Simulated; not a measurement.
**Molecular dynamics of Ba₂SrIrO₆**

input.yaml

```yaml
accuracy: low
crystal:
  lattice:
    - [-3.03433, -1.751871, 9.802941]
    - [3.03433, -1.751871, 9.802941]
    - [0.0, 3.503742, 9.802941]
  atoms:
    - { symbol: Ba, position: [0.09554299, 0.13713389, 0.14358983] }
    - { symbol: Ba, position: [0.42068198, 0.37343789, 0.35837928] }
    - { symbol: Sr, position: [-0.00359582, -0.02779441, 0.03195481] }
    - { symbol: Ir, position: [0.20135322, 0.26391078, 0.28383069] }
    - { symbol: O, position: [0.16094845, 0.13608014, 0.59283936] }
    - { symbol: O, position: [0.59544068, 0.12178789, 0.12556527] }
    - { symbol: O, position: [0.19722656, 0.55561351, 0.10907487] }
    - { symbol: O, position: [0.37694197, 0.34975224, 0.87564629] }
    - { symbol: O, position: [0.35325469, 0.88624774, 0.38929795] }
    - { symbol: O, position: [0.88505954, 0.38379392, 0.35948319] }
    - { symbol: Ba, position: [0.59938336, 0.58091926, 0.64319706] }
    - { symbol: Ba, position: [0.80807846, 0.94326078, 0.86295597] }
    - { symbol: Sr, position: [0.47532187, 0.48998799, 0.50555892] }
    - { symbol: Ir, position: [0.75589471, 0.77044253, 0.71316784] }
    - { symbol: O, position: [0.67745114, 0.66396431, 0.02304453] }
    - { symbol: O, position: [0.07290517, 0.74072302, 0.54606519] }
    - { symbol: O, position: [0.58907903, 0.11447877, 0.64256524] }
    - { symbol: O, position: [0.78857825, 0.96263537, 0.38508791] }
    - { symbol: O, position: [0.95302916, 0.40922861, 0.72449807] }
    - { symbol: O, position: [0.42013838, 0.81181307, 0.89901266] }
basis:
  ecutwfc: 420.0
kpoints:
  mp_grid: { grid: [3, 3, 3] }
hamiltonian:
  xc: pbe
scf:
  occupations: { method: fermi_dirac, width: 0.17 }
  lower_state_search: "off"
md:
  timestep: 1
  n_steps: 200
  ensemble: nvt_langevin
  temperature: 1600.0
  initial_velocities: maxwell_boltzmann
  seed: 89055
  friction: 0.02
  temperature_schedule:
    - { n_steps: 150, end_temperature: 300.0 }
    - { n_steps: 50, end_temperature: 300.0 }
```

Command:

```bash
$ dft run input.yaml --threads 4 --pin off --max-ram 10240MiB --backend cpu --events-out ev --progress --plain --runs-dir out
```

It goes on from the last frame of an earlier run, with new velocities.

Output, in part (step lines):

```
md step     0: t =     0.00 fs  T =  1520.0 K (target 1600.0 K)  F+E_penalty+E_count = -61573.11347827 eV  E_kin = 3.929504 eV  (11 SCF iters)
md step     1: t =     1.00 fs  T =  1707.8 K (target 1595.7 K)  F+E_penalty+E_count = -61573.15796675 eV  E_kin = 4.415031 eV  (10 SCF iters)
md step     2: t =     2.00 fs  T =  1664.0 K (target 1587.0 K)  F+E_penalty+E_count = -61573.20390158 eV  E_kin = 4.301689 eV  (10 SCF iters)
md step     3: t =     3.00 fs  T =  1675.1 K (target 1578.3 K)  F+E_penalty+E_count = -61573.25080922 eV  E_kin = 4.330437 eV  (10 SCF iters)
md step     4: t =     4.00 fs  T =  1574.5 K (target 1569.7 K)  F+E_penalty+E_count = -61573.29901178 eV  E_kin = 4.070466 eV  (10 SCF iters)
md step     5: t =     5.00 fs  T =  1638.7 K (target 1561.0 K)  F+E_penalty+E_count = -61573.35915412 eV  E_kin = 4.236425 eV  (8 SCF iters)
md step     6: t =     6.00 fs  T =  1656.8 K (target 1552.3 K)  F+E_penalty+E_count = -61573.42513794 eV  E_kin = 4.283183 eV  (8 SCF iters)
md step     7: t =     7.00 fs  T =  1717.6 K (target 1543.7 K)  F+E_penalty+E_count = -61573.49261314 eV  E_kin = 4.440412 eV  (7 SCF iters)
[... lines left out ...]
md step   200: t =   200.00 fs  T =   423.4 K (target 300.0 K)  F+E_penalty+E_count = -61577.49231152 eV  E_kin = 1.094656 eV  (9 SCF iters)
```

The steps, from the saved trajectory:

| time (fs) | T (K) | potential energy less start (eV) |
| --- | --- | --- |
| 0.0 | 1520 | 0.000 |
| 6.0 | 1657 | -0.312 |
| 12.0 | 1800 | -0.582 |
| 18.0 | 1331 | 0.060 |
| 24.0 | 1161 | 0.211 |
| 30.0 | 1741 | -1.137 |
| 36.0 | 1629 | -1.344 |
| 42.0 | 1490 | -0.929 |
| 48.0 | 1651 | -1.157 |
| 54.0 | 1436 | -1.717 |
| 60.0 | 1474 | -2.036 |
| 66.0 | 1269 | -2.072 |
| 72.0 | 1469 | -2.182 |
| 78.0 | 1217 | -2.721 |
| 84.0 | 1339 | -2.779 |
| 90.0 | 1186 | -2.601 |
| 96.0 | 1012 | -2.687 |
| 102.0 | 1110 | -2.989 |
| 108.0 | 1458 | -3.478 |
| 114.0 | 1358 | -3.652 |
| 120.0 | 992 | -3.405 |
| 126.0 | 855 | -3.104 |
| 132.0 | 612 | -2.836 |
| 138.0 | 604 | -2.876 |
| 144.0 | 719 | -3.359 |
| 150.0 | 683 | -3.793 |
| 156.0 | 582 | -3.777 |
| 162.0 | 426 | -3.713 |
| 168.0 | 544 | -3.950 |
| 174.0 | 572 | -4.109 |
| 180.0 | 504 | -4.106 |
| 186.0 | 506 | -4.224 |
| 192.0 | 482 | -4.383 |
| 198.0 | 448 | -4.415 |

All steps were run. The schedule's set-point averaged 409 K over the second half and the system 722 K, so it lags behind the ramp. A run of 0.2 ps of so small a system gives no equilibrium averages. Limits of this set-up: coarse k mesh, low accuracy level.

Mean squared displacements from the first frame to the last, about the centre of mass: Ba 0.27 Å², Sr 0.05 Å², Ir 0.06 Å², O 0.31 Å².

Last frame:

```xyz
20
Lattice="-3.0343 -1.7519 9.8029 3.0343 -1.7519 9.8029 0.0000 3.5037 9.8029" Properties=species:S:1:pos:R:3
Ba 0.242 -0.079 3.446
Ba 0.245 0.119 10.805
Sr 0.137 0.068 -0.044
Ir 0.089 0.024 7.421
O 0.085 1.585 8.515
O -0.902 -0.940 8.810
O 1.647 -0.617 8.222
O 0.074 2.000 16.036
O 1.430 -1.158 16.432
O -1.894 -0.712 15.850
Ba 0.073 0.129 18.396
Ba 0.018 0.233 25.431
Sr 0.070 0.098 14.609
Ir 0.131 0.062 21.947
O 0.293 -1.858 13.252
O 2.190 0.911 13.513
O -1.380 0.914 13.016
O -0.079 -1.470 20.789
O -1.405 0.836 21.063
O 1.242 0.856 20.652
```

The run took 39 min on 4 threads of Arm Neoverse V1, on a shared host, peak memory 1.4 GiB.
